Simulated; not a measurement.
# GdNi2 (Fd-3m): probes of nuclei, edges and cores

Aim: for GdNi2 (Fd-3m) in the cell below, make these runs: field gradients and densities at the nuclei; the cell as listed in the source.

Method: DFT PBE, scalar-relativistic, plane waves, PAW.

## Step 1: The system as given

It takes space group Fd-3m (No. 227, cubic). The conventional cell has a = 7.209 Å, b = 7.209 Å, c = 7.209 Å, α = 90.00°, β = 90.00°, γ = 90.00°. Gd (site symmetry -43m) is surrounded by 12 Ni at 2.99 Å and 4 Gd at 3.12 Å. Ni (site symmetry -3m) has 6 Ni at 2.55 Å as nearest neighbours.

Structure file:

```xyz
6
Lattice="0.0000 3.6044 3.6044 3.6044 0.0000 3.6044 3.6044 3.6044 0.0000" Properties=species:S:1:pos:R:3 pbc="T T T"
Gd    0.0000    0.0000    0.0000
Gd    1.8022    1.8022    1.8022
Ni    4.5055    4.5055    4.5055
Ni    4.5055    2.7033    2.7033
Ni    2.7033    4.5055    2.7033
Ni    2.7033    2.7033    4.5055
```

An earlier run at PBE left this cell at 15.609 Å³/atom and 0.00 GPa (10×10×10 mesh).

## Step 2: Field gradients and densities at the nuclei

input.yaml

```yaml
crystal:
  lattice:
    - [0.0, 3.6043678356, 3.6043678356]
    - [3.6043678356, 0.0, 3.6043678356]
    - [3.6043678356, 3.6043678356, 0.0]
  atoms:
    - { symbol: Gd, position: [0.0, 0.0, 0.0], spin: 7.65 }
    - { symbol: Gd, position: [0.25, 0.25, 0.25], spin: 7.65 }
    - { symbol: Ni, position: [0.625, 0.625, 0.625], spin: -0.05 }
    - { symbol: Ni, position: [0.125, 0.625, 0.625], spin: -0.05 }
    - { symbol: Ni, position: [0.625, 0.125, 0.625], spin: -0.05 }
    - { symbol: Ni, position: [0.625, 0.625, 0.125], spin: -0.05 }
basis:
  ecutwfc: 420
  ecutrho_ratio: 4
kpoints:
  mp_grid: { grid: [10, 10, 10] }
hamiltonian:
  xc: pbe
scf:
  occupations: { method: gaussian, width: 0.05 }
  lower_state_search: "off"
output:
  forces: true
  stress: true
  eigenvalues: true
  populations: true
  efg:
    contact_densities: true
    quadrupole_moments_barn: { Ni: 0.162, Gd: 1.27 }
magnetization:
  spin_polarized: true
checkpoint:
  read: start.run
  write: ck
  compress: false
  write_wavefunctions: false
  write_every: 100000
```

The run starts from a saved state of the same cell, the folder start.run.

On the command line:

```
$ dft run input.yaml --threads 4 --pin off --max-ram 10240MiB --backend cpu --events-out ev --progress --plain --runs-dir out
```

The log of the run:

```text
Warning: RAYON_NUM_THREADS=4 ignored (pool sized by the plan → 4); use --threads N
Gd: projections on atomic orbitals take those of the free atom [Kr 4d10] 4f7 5s2 5p6 5d1 6s2, of charge +0.00 (hamiltonian.pseudopotentials.projection_atoms); the dataset's partial waves leave at most 2.5e-4 of an orbital's norm unspanned inside its sphere
Gd: output.efg is read without spin–orbit coupling, which moves field gradients at and beside such atoms by some per cent and up to a factor of two; PAW files take it under magnetization.noncollinear and magnetization.spin_orbit
Engine: dft, x86_64-unknown-linux-gnu
Pseudopotentials: kind: paw
Pseudopotential: Gd, paw, valence charge 18, recommended cutoff 420 eV (normal), Gd.paw
Pseudopotential: Ni, paw, valence charge 18, recommended cutoff 420 eV (normal), Ni.paw
Functional definition: PBE
  parameter kappa = 0.804
  parameter beta = 0.06672455060314922
  exchange = pbe_x(kappa = kappa, mu = beta*pi^2/3)
  correlation = pbe_c(beta = beta)
Crystal: 6 atoms, lattice volume = 93.652 Å³
Basis set: ecut = 420 eV, 1837 PW (Γ), exchange–correlation on 72×72×72 points (8 copies of the dense FFT grid, shifted against one another)
Bands: 75, of which v1, the nominal top of the filled ones, is band 54 counted from 1 (53 counted from 0)
Symmetry: 48 space group operations
Space group: Fd-3m (ITA 227), of the structure as read, at distance tolerance 4.5e-5 Å
Magnetic group: BNS 227.128 (UNI 1630), of the structure as read, at distance tolerance 4.5e-5 Å
k-points: 47 of 1000
Non-local potential: Gd, projectors of the file, l = 0: 3, l = 1: 2, l = 2: 2, l = 3: 3
Non-local potential: Ni, projectors of the file, l = 0: 3, l = 1: 2, l = 2: 3, l = 3: 1
PAW form: soft (Blöchl's): semilocal exchange-correlation on the pseudo side does not see the compensation charge
PAW one-centre angular grid: Gd, 590 points (default); XC on 64 Gauss nodes
PAW one-centre angular grid: Ni, 590 points (default); XC on 64 Gauss nodes
Initial density: read from a saved state, or passed on in memory by an earlier SCF of this step, an earlier step, the calling program or the single point that the run made first
Starting moments: Σ|m| = 15.5 μB on 6 of 6 sites; this step starts from the density that it was given
Initial wavefunctions: pseudopotential atomic-orbital guess
Functional: x = pbe(κ = 0.804, μ = 0.2195149727645171), c = pbe(β = 0.06672455060314922)
iter 1 solved again at ethr=1.73e-8 eV; its pass at ethr=3.10e-3 eV (dr2=1.87e-5 eV) is discarded
SCF iter   1: F=—  HF=-42025.821880 eV  |F-HF|=—  |Δ(HF+E_count)|=         —  Δρ=2.63e-6 (↑2.03e-6 ↓2.63e-6)  dr2=1.64e-8  dr2_m=2.92e-10  M=14.056 μB ∫|m|=14.357 μB  β_m=0.30  ethr=1.73e-8  ⟨swp⟩=4.5  Hψ=48201  notcnv=0
preconditioner: auto → Kerker (q_TF=auto, 2.794 Å⁻¹)  [metal: Δε(μ)=0.017 eV  Ē_g=8.772 eV  σ=0.050 eV  W_gap=0.19  n_scr=26 (ndim 8)  ℏωp=32.6 eV  f_vac=0.000  D(μ)=2.32/eV (n_scr^D=14)]
spin=Collinear: Kerker preconditioning applied to the charge; magnetization (m = ρ↑ − ρ↓) channel mixes plain (no charge-response kernel on spin).
SCF iter   2: F=-42025.821880 eV  HF=-42025.821880 eV  |F-HF|=7.57e-9  |Δ(HF+E_count)|=   8.18e-8  Δρ=1.93e-6 (↑1.93e-6 ↓1.45e-6)  dr2=7.73e-9  dr2_m=8.21e-11  M=14.056 μB ∫|m|=14.357 μB  ethr=1.52e-11  ⟨swp⟩=7.7  Hψ=28422  notcnv=0
SCF 1 converged in 2 iterations: F = -42025.821880 eV  dr2 = 7.73e-9
SCF converged after 2 iterations
Magnetization: 14.0556 μB (61.0278 up, 46.9722 down)
Absolute magnetization: 14.3568 μB (∫|ρ↑−ρ↓|, with the PAW one-centre terms)
Spin contamination: 0.0956 ħ² per cell (⟨S²⟩ above its minimum at these occupations)
Per-site moments (μB) at R_I (Å): [(6.958794086031105, 1.2327908708270303), (6.958794086031103, 1.2327908708270303), (-0.03505931391576099, 1.0513275871079184), (-0.035059313915763, 1.0513275871079184), (-0.03505931391576212, 1.0513275871079184), (-0.0350593139157609, 1.0513275871079184)]
Free energy (F): -42025.821880 eV
Harris-Foulkes:  -42025.821880 eV  (|F-HF|=7.57e-9)
Internal energy: -42025.818975 eV  (E = F + TS)
E sigma→0 (E₀):  -42025.820427 eV
Entropy (-TS):   -0.002904 eV (-0.484 meV/atom)
Fermi energy:    17.270350 eV
--- Per-component energies (eV) ---
  E_band       = -1057.769661
  E_kinetic    = 1945.379383
  E_local      = -18863.958312  (includes V_loc(G=0)·N_el)
  E_nonlocal   = 3122.246197
  E_hartree    = 8002.050090
  E_xc         = -808.843964
  E_vxc        = -947.408884  (∫ρ·V_xc dr)
  E_paw        = -19422.232331  (= ΣΔE_a)
  E_vpaw       = -2318.116641  (= ΣTr[D̂ρ^β])
  E_aug_tail   = 0.001895  (compensation charges beyond the density's cutoff)
  E_ewald      = -16000.461934
  E_smearing   = -0.002904  (= −TS)
  E_closure    = 0.000000  (closes the sum)
  Σ components = -42025.821880   (vs F -42025.821880, Δ=0.00e0)
--- Forces (eV/Å), atoms counted from 1 ---
  atom   1  Gd     0.00000000    -0.00000000     0.00000000
  atom   2  Gd     0.00000000     0.00000000    -0.00000000
  atom   3  Ni     0.00000000    -0.00000000     0.00000000
  atom   4  Ni     0.00000000    -0.00000000     0.00000000
  atom   5  Ni     0.00000000    -0.00000000     0.00000000
  atom   6  Ni     0.00000000    -0.00000000    -0.00000000
  max |Σ_I F_I| component: 1.85e-17 eV/Å
--- Stress (GPa, compression-positive) ---
       -0.001194      -0.000000       0.000000
        0.000000      -0.001194       0.000000
        0.000000       0.000000      -0.001194
  P = ⅓ Tr σ = -0.0012 GPa (-0.012 kbar)
--- PAW observables at the nuclei: V_zz in 10²¹ V/m², potentials from the cell's mean, atoms counted from 1 ---
  atom   1  Gd V_zz =    -0.000000   η = 0.0000   by run symmetry: forbidden   C_q = -0.0000 MHz
            electrostatic potential = -11781.466519 V   contact ρ = 3982718.566435 e/Å³   contact ρ_s (e/Å³): all electrons +9.098698, valence +80.197012
  atom   2  Gd V_zz =    -0.000000   η = 0.0000   by run symmetry: forbidden   C_q = -0.0000 MHz
            electrostatic potential = -11781.466519 V   contact ρ = 3982718.566435 e/Å³   contact ρ_s (e/Å³): all electrons +9.098698, valence +80.197012
  atom   3  Ni V_zz =    -2.923038   η = 0.0000   by run symmetry: allowed   C_q = -11.4500 MHz
            electrostatic potential = -3576.554981 V   contact ρ = 130410.749874 e/Å³   contact ρ_s (e/Å³): all electrons -0.562242, valence -0.652583
  atom   4  Ni V_zz =    -2.923038   η = 0.0000   by run symmetry: allowed   C_q = -11.4500 MHz
            electrostatic potential = -3576.554981 V   contact ρ = 130410.749874 e/Å³   contact ρ_s (e/Å³): all electrons -0.562242, valence -0.652583
  atom   5  Ni V_zz =    -2.923038   η = 0.0000   by run symmetry: allowed   C_q = -11.4500 MHz
            electrostatic potential = -3576.554981 V   contact ρ = 130410.749874 e/Å³   contact ρ_s (e/Å³): all electrons -0.562242, valence -0.652583
  atom   6  Ni V_zz =    -2.923038   η = 0.0000   by run symmetry: allowed   C_q = -11.4500 MHz
            electrostatic potential = -3576.554981 V   contact ρ = 130410.749874 e/Å³   contact ρ_s (e/Å³): all electrons -0.562242, valence -0.652583
--- Band table (eV; the first three rows and the last of 94) ---
  k-point 0 ↑: bands = ["-85.6922", "-85.6761", "-85.6761", "-85.6761", "-46.1770", "-46.1101", "-46.1101", "-46.1101", "-46.0898", "-46.0898", "-46.0413", "-46.0413", "-46.0413", "-46.0283", "-46.0283", "-46.0283", "-27.5289", "-27.2913", "-5.2753", "-5.2753", "-5.2753", "-4.6258", "-4.6258", "-4.6258", "9.9653", "12.9303", "12.9303", "12.9303", "12.9467", "13.0126", "13.0126", "13.0126", "13.1486", "13.1486", "13.1486", "13.1660", "13.1784", "13.1784", "13.1784", "13.7876", "13.9833", "13.9833", "13.9833", "14.8628", "14.8628", "14.9647", "14.9647", "14.9647", "15.8777", "15.8777", "16.2389", "16.2389", "16.2389", "16.2889", "16.2889", "16.2889", "16.3029", "16.3029", "17.1710", "17.1710", "17.1710", "17.2090", "17.2090", "17.2090", "17.9732", "18.7983", "18.7983", "18.7983", "23.0457", "23.0457", "24.2782", "24.5018", "24.5018", "24.5018", "26.9773"]
  k-point 1 ↑: bands = ["-85.6919", "-85.6764", "-85.6761", "-85.6761", "-46.1748", "-46.1095", "-46.1091", "-46.1091", "-46.0893", "-46.0893", "-46.0424", "-46.0424", "-46.0413", "-46.0312", "-46.0288", "-46.0288", "-27.5246", "-27.2957", "-5.2835", "-5.2835", "-5.2757", "-4.6283", "-4.6169", "-4.6169", "10.0843", "12.9321", "12.9321", "12.9344", "12.9502", "13.0112", "13.0192", "13.0192", "13.1365", "13.1365", "13.1423", "13.1606", "13.1789", "13.1799", "13.1799", "13.8073", "13.9626", "13.9626", "14.0137", "14.8809", "14.8809", "14.8951", "14.9427", "14.9427", "15.8290", "15.8290", "16.1793", "16.2140", "16.2140", "16.2873", "16.2909", "16.2909", "16.4272", "16.4272", "16.9440", "16.9440", "16.9879", "17.2090", "17.4856", "17.5135", "17.5135", "18.7706", "18.7706", "19.3447", "22.9650", "22.9650", "24.4123", "24.5462", "24.5462", "24.8815", "25.7930"]
  k-point 2 ↑: bands = ["-85.6911", "-85.6772", "-85.6761", "-85.6761", "-46.1688", "-46.1074", "-46.1066", "-46.1066", "-46.0874", "-46.0874", "-46.0458", "-46.0458", "-46.0413", "-46.0394", "-46.0297", "-46.0297", "-27.5124", "-27.3081", "-5.3038", "-5.3038", "-5.2793", "-4.6317", "-4.5944", "-4.5944", "10.4260", "12.9355", "12.9355", "12.9414", "12.9602", "13.0074", "13.0386", "13.0386", "13.1102", "13.1102", "13.1200", "13.1550", "13.1757", "13.1757", "13.1803", "13.8050", "13.9225", "13.9225", "14.1216", "14.7037", "14.9149", "14.9149", "14.9467", "14.9467", "15.7543", "15.7543", "15.9621", "16.0207", "16.0207", "16.2832", "16.2956", "16.2956", "16.4181", "16.5042", "16.5042", "17.1445", "17.1445", "17.1561", "17.2090", "17.7725", "17.7725", "18.7145", "18.7145", "20.0483", "22.7688", "22.7688", "24.1692", "24.7184", "24.7184", "24.7931", "25.6146"]
  k-point 46 ↓: bands = ["-85.7250", "-85.7250", "-85.7170", "-85.7170", "-46.1631", "-46.1631", "-46.1299", "-46.1299", "-46.1133", "-46.1133", "-46.1110", "-46.1110", "-46.0927", "-46.0927", "-46.0798", "-46.0798", "-24.3483", "-24.3483", "-3.3270", "-3.3270", "-2.7574", "-2.7574", "-2.1553", "-2.1553", "12.8126", "12.8126", "14.3267", "14.3267", "14.6202", "14.6202", "14.8235", "14.8235", "15.0326", "15.0326", "15.1867", "15.1867", "15.4413", "15.4413", "15.5280", "15.5280", "15.9334", "15.9334", "16.1224", "16.1224", "16.5038", "16.5038", "17.3135", "17.3135", "18.0594", "18.0594", "18.0953", "18.0953", "18.1524", "18.1524", "18.2394", "18.2394", "18.3614", "18.3614", "18.3752", "18.3752", "18.4033", "18.4033", "19.2000", "19.2000", "19.8423", "19.8423", "20.7879", "20.7879", "22.2056", "22.2056", "22.6475", "22.6475", "25.8704", "25.8704", "27.1250"]
--- Löwdin populations: 6 sites ---
  site symbol       q [e]    m [muB]
     0     Gd     18.2564     7.1141
     1     Gd     18.2564     7.1141
     2     Ni     17.6769    -0.0419
     3     Ni     17.6769    -0.0419
     4     Ni     17.6769    -0.0419
     5     Ni     17.6769    -0.0419
  spilling = 0.007218 (of n_electrons = 108.000000)
```

It took 14 s on 4 threads of Intel Xeon Platinum 8259CL at 2.50GHz (Skylake/Cascade Lake), shared host; peak memory 0.94 GiB.

This gives: volume 15.609 Å³/atom, pressure 0.00 GPa, a metal on this mesh, moments in the atoms' spheres Gd 6.96 μB.

| site | Vzz (10²¹ V/m²) | η | isotope | CQ (MHz) |
| --- | --- | --- | --- | --- |
| Gd1 | 0.000 | 0.00 | 155Gd | 0.00 |
| Gd2 | 0.000 | 0.00 | 155Gd | 0.00 |
| Ni3 | -2.923 | 0.00 | 61Ni | -11.45 |
| Ni4 | -2.923 | 0.00 | 61Ni | -11.45 |
| Ni5 | -2.923 | 0.00 | 61Ni | -11.45 |
| Ni6 | -2.923 | 0.00 | 61Ni | -11.45 |

[end of part 1 of 2]
